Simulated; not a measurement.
**CuSn: response to strain**

Aim: deform CuSn (equal xx and yy strain of -1 %) and compute stress, forces and field gradients with LAPW, PAW and all-electron datasets made for the crystal.

Method: DFT PBEsol, scalar-relativistic.

### Step 1. The structure to begin with

The structure is hexagonal, space group P6_3/mmc (No. 194). Conventional cell: a = 4.190 Å, b = 4.190 Å, c = 5.086 Å, α = 90.00°, β = 90.00°, γ = 120.00°. Around Cu (site symmetry -3m) lie 2 Cu at 2.54 Å and 6 Sn at 2.73 Å. Around Sn (site symmetry -6m2) lie 6 Cu at 2.73 Å.

Structure file:

```
Cu Sn
1.0
     4.19000    0.00000    0.00000
    -2.09500    3.62865    0.00000
     0.00000    0.00000    5.08600
Cu Sn
2 2
Direct
  0.00000 0.00000 0.00000
  0.00000 0.00000 0.50000
  0.33333 0.66667 0.25000
  0.66667 0.33333 0.75000
```

Atoms are numbered in the order of the input: Cu1, Cu2, Sn3, Sn4.

### Step 2. The deformed structure

Space group P6_3/mmc before, P6_3/mmc after.

### Step 3. All-electron LAPW

input.yaml

```yaml
crystal:
  lattice:
    - [4.1481015253, 0.0, 0.0]
    - [-2.0740507627, 3.5923612984, 0.0]
    - [0.0, 0.0, 5.086]
  atoms:
    - { symbol: Cu, position: [0.0, 0.0, 0.0] }
    - { symbol: Cu, position: [0.0, 0.0, 0.5] }
    - { symbol: Sn, position: [0.3333333333, 0.6666666667, 0.25] }
    - { symbol: Sn, position: [0.6666666667, 0.3333333333, 0.75] }
kpoints:
  mp_grid: { grid: [11, 11, 8] }
  band_path:
    path:
      - [0.0, 0.0, 0.0]
      - [0.5, 0.0, 0.0]
      - [0.3333333333, 0.3333333333, 0.0]
      - [0.0, 0.0, 0.0]
      - [0.0, 0.0, 0.5]
      - [0.5, 0.0, 0.5]
      - [0.3333333333, 0.3333333333, 0.5]
      - [0.0, 0.0, 0.5]
      - [0.5, 0.0, 0.5]
    npoints: 5
scf:
  occupations: { method: fermi_dirac, width: 0.08 }
hamiltonian:
  xc: pbesol
  pseudopotentials: { kind: all_electron, lapw: { basis_error: 0.0005 } }
output:
  forces: true
  stress: true
  eigenvalues: true
```

Command:

```console
$ dft run input.yaml --threads 1 --pin off --max-ram 4096MiB --backend cpu --events-out ev --progress --plain --runs-dir out
```

The program printed, cut to the lines that bear on the results:

```text
LAPW: plane waves up to 9.181 Å⁻¹, error target 5.0e-4 eV per atom; small_component_spin mean_spin; Cu in spheres of 1.271 Å, 19 of its electrons in bands, Dirac shells []; Sn in spheres of 1.316 Å, 22 of its electrons in bands, Dirac shells []
[...]
Pseudopotentials: kind: all_electron
Pseudopotential: Cu, LAPW, valence charge 19, Koelling and Harmon's equation, gaussian nucleus
Pseudopotential: Sn, LAPW, valence charge 22, Koelling and Harmon's equation, gaussian nucleus
Functional definition: PBEsol
[...]
Crystal: 4 atoms, lattice volume = 75.789 Å³
Basis set: ecut = 321.15063278279865 eV, 999 PW (Γ), exchange–correlation at level 2
Bands: 50, of which v1, the nominal top of the filled ones, is band 41 counted from 1 (40 counted from 0)
Symmetry: 24 space group operations
Space group: P63/mmc (ITA 194), of the structure as read, at distance tolerance 4.2e-5 Å
k-points: 80 of 968
[...]
SCF iter   1: F=—  HF=-426028.727814 eV  |F-HF|=—  |Δ(HF+E_count)|=         —  Δρ=4.74e-2  dr2=2.02e0  ethr=2.46e-3  ⟨swp⟩=2.0  Hψ=26412  notcnv=0
[...]
the basis was enlarged: its passes take 253.3 KiB over the memory plan, 1 of 1 planned eigensolver slots
[...]
SCF iter  12: F=-426026.042057 eV  HF=-426026.042057 eV  |F-HF|=7.57e-9  |Δ(HF+E_count)|=   1.80e-8  Δρ=1.46e-6  dr2=2.77e-9  ethr=5.05e-11  ⟨swp⟩=2.0  Hψ=11150  notcnv=0
[...]
NSCF: frozen V_eff on 41 k-points
SCF converged after 12 iterations
Free energy (F): -426026.042057 eV
[...]
E sigma→0 (E₀):  -426026.026577 eV
Entropy (-TS):   -0.030961 eV (-7.740 meV/atom)
Fermi energy:    14.979755 eV
[...]
--- Forces (eV/Å), atoms counted from 1 ---
  atom   1  Cu    -0.00000000    -0.00000000    -0.00000000
  atom   2  Cu    -0.00000000    -0.00000000     0.00000000
  atom   3  Sn    -0.00000000     0.00000000     0.00000000
  atom   4  Sn     0.00000000     0.00000000     0.00000000
[...]
--- Stress (GPa, compression-positive) ---
       -2.548393       0.000000       0.000000
        0.000000      -2.548393       0.000000
        0.000000       0.000000      -3.882392
  P = ⅓ Tr σ = -2.9931 GPa (-29.931 kbar)
--- Band table (eV; the first three rows and the last of 80) ---
[...]
```

Wall time 2.6 min (1 thread of Arm Neoverse V1, shared host); peak memory 0.92 GiB.

This run gives: pressure -2.99 GPa; no gap.

### Step 4. PAW on the default files

input.yaml

```yaml
crystal:
  lattice:
    - [4.1481015253, 0.0, 0.0]
    - [-2.0740507627, 3.5923612984, 0.0]
    - [0.0, 0.0, 5.086]
  atoms:
    - { symbol: Cu, position: [0.0, 0.0, 0.0] }
    - { symbol: Cu, position: [0.0, 0.0, 0.5] }
    - { symbol: Sn, position: [0.3333333333, 0.6666666667, 0.25] }
    - { symbol: Sn, position: [0.6666666667, 0.3333333333, 0.75] }
kpoints:
  mp_grid: { grid: [11, 11, 8] }
scf:
  occupations: { method: fermi_dirac, width: 0.08 }
hamiltonian:
  xc: pbesol
  pseudopotentials: { kind: paw }
output:
  forces: true
  stress: true
  eigenvalues: true
  efg: { contact_densities: true }
```

Command:

```console
$ dft run input.yaml --threads 1 --pin off --max-ram 4096MiB --backend cpu --events-out ev --progress --plain --runs-dir out
```

The program printed, cut to the lines that bear on the results:

```text
Sn: output.efg is read without spin–orbit coupling, which moves field gradients at and beside such atoms by some per cent and up to a factor of two; PAW files take it under magnetization.noncollinear and magnetization.spin_orbit
[...]
Pseudopotentials: kind: paw
Pseudopotential: Cu, paw, valence charge 19, recommended cutoff 420 eV (normal)
Pseudopotential: Sn, paw, valence charge 14, recommended cutoff 420 eV (normal)
[... 1 set-up line as earlier in the session ...]
[...]
Crystal: 4 atoms, lattice volume = 75.789 Å³
Basis set: ecut = 420 eV, 1475 PW (Γ), exchange–correlation on 60×60×72 points (8 copies of the dense FFT grid, shifted against one another)
Bands: 40, of which v1, the nominal top of the filled ones, is band 33 counted from 1 (32 counted from 0)
[... 2 set-up lines as earlier in the session ...]
k-points: 80 of 968
[...]
--- Stress (GPa, compression-positive) ---
       -2.538589       0.000000       0.000000
        0.000000      -2.538589       0.000000
        0.000000       0.000000      -3.872777
  P = ⅓ Tr σ = -2.9833 GPa (-29.833 kbar)
--- PAW observables at the nuclei: V_zz in 10²¹ V/m², potentials from the cell's mean, atoms counted from 1 ---
  atom   1  Cu V_zz =    -2.679454   η = 0.0000   by run symmetry: allowed
            electrostatic potential = -3759.342429 V   contact ρ = 147257.579557 e/Å³
  atom   2  Cu V_zz =    -2.679454   η = 0.0000   by run symmetry: allowed
            electrostatic potential = -3759.342429 V   contact ρ = 147257.579557 e/Å³
  atom   3  Sn V_zz =    +6.460524   η = 0.0000   by run symmetry: allowed
            electrostatic potential = -8175.791418 V   contact ρ = 1234596.523730 e/Å³
  atom   4  Sn V_zz =    +6.460524   η = 0.0000   by run symmetry: allowed
            electrostatic potential = -8175.791418 V   contact ρ = 1234596.523730 e/Å³
--- Band table (eV; the first three rows and the last of 80) ---
[...]
```

It took 18 s on 1 thread of Arm Neoverse V1, shared host; peak memory 0.52 GiB.

In short: pressure -2.98 GPa; no gap; Vzz Cu1 -2.68 (η = 0.00), Sn3 6.46 (η = 0.00) (10²¹ V/m²).

### Step 5. Datasets made for this crystal

input.yaml, as its differences from that of step 4:

```diff
@@ -16,3 +16,3 @@
   xc: pbesol
-  pseudopotentials: { kind: paw }
+  pseudopotentials: { kind: all_electron, datasets: crystal }
 output:
```

Command:

```console
$ dft run input.yaml --threads 1 --pin off --max-ram 4096MiB --backend cpu --events-out ev --progress --plain --runs-dir out
```

The program printed, cut to the lines that bear on the results:

```text
[...]
Sn: output.efg is read without spin–orbit coupling, which moves field gradients at and beside such atoms by some per cent and up to a factor of two; PAW files take it under magnetization.noncollinear and magnetization.spin_orbit
[...]
[... 1 set-up line as earlier in the session ...]
Pseudopotential: Cu, paw, valence charge 19, recommended cutoff 280 eV (normal), Koelling and Harmon's equation, gaussian nucleus
Pseudopotential: Sn, paw, valence charge 14, recommended cutoff 280 eV (normal), Koelling and Harmon's equation, gaussian nucleus
[... 1 set-up line as earlier in the session ...]
[...]
Crystal: 4 atoms, lattice volume = 75.789 Å³
Basis set: ecut = 280 eV, 805 PW (Γ), exchange–correlation on 48×48×60 points (8 copies of the dense FFT grid, shifted against one another)
Bands: 30, of which v1, the nominal top of the filled ones, is band 25 counted from 1 (24 counted from 0)
[...]
        0.000000      -2.548011       0.000000
        0.000000       0.000000      -3.882485
  P = ⅓ Tr σ = -2.9928 GPa (-29.928 kbar)
  It holds what live shells' own plane waves past their cutoff add
--- PAW observables at the nuclei: V_zz in 10²¹ V/m², potentials from the cell's mean, atoms counted from 1 ---
  atom   1  Cu V_zz =    -2.701298   η = 0.0000   by run symmetry: allowed
            electrostatic potential = -3757.859459 V   contact ρ = 147327.964223 e/Å³
  atom   2  Cu V_zz =    -2.701298   η = 0.0000   by run symmetry: allowed
            electrostatic potential = -3757.859459 V   contact ρ = 147327.964223 e/Å³
  atom   3  Sn V_zz =    +6.595619   η = 0.0000   by run symmetry: allowed
            electrostatic potential = -8173.846075 V   contact ρ = 1234496.282846 e/Å³
  atom   4  Sn V_zz =    +6.595619   η = 0.0000   by run symmetry: allowed
            electrostatic potential = -8173.846075 V   contact ρ = 1234496.282846 e/Å³
--- Band table (eV; the first three rows and the last of 80) ---
[... band rows left out ...]
[...]
```

Run time: 33 s. Hardware: 1 thread of Arm Neoverse V1, shared host; peak memory 0.82 GiB.

This run gives: pressure -2.99 GPa; no gap; Vzz Cu1 -2.70 (η = 0.00), Sn3 6.60 (η = 0.00) (10²¹ V/m²).

### Step 6. Side by side

Stress (GPa, compression positive):

```tsv
method	xx	yy	zz	yz	xz	xy
LAPW	-2.55	-2.55	-3.88	0.00	0.00	0.00
PAW	-2.54	-2.54	-3.87	0.00	0.00	0.00
crystal datasets	-2.55	-2.55	-3.88	0.00	0.00	0.00
```

| method | pressure (GPa) | Vzz Cu1 (10²¹ V/m²) | Vzz Sn3 (10²¹ V/m²) | SCF cycles, by the record's count |
| --- | --- | --- | --- | --- |
| LAPW | -2.99 | – | – | 12 |
| PAW | -2.98 | -2.68 | 6.46 | 8 |
| crystal datasets | -2.99 | -2.70 | 6.60 | 11 |

### Step 7. Outcome

| quantity | value |
| --- | --- |
| pressure | LAPW -2.99, PAW -2.98, crystal datasets -2.99 GPa |
| largest shear or deviatoric stress (LAPW) | 0.89 GPa |

In words: The largest part of the stress beyond the pressure is 0.89 GPa in size, in the zz component; the atoms are carried along and not relaxed. No run of the undeformed cell stands beside it, so pressure and stress hold what the given cell had before the change, as far as its symmetry allows. PAW: stress within 0.01 GPa of LAPW. Crystal datasets: stress within 0.01 GPa of LAPW.
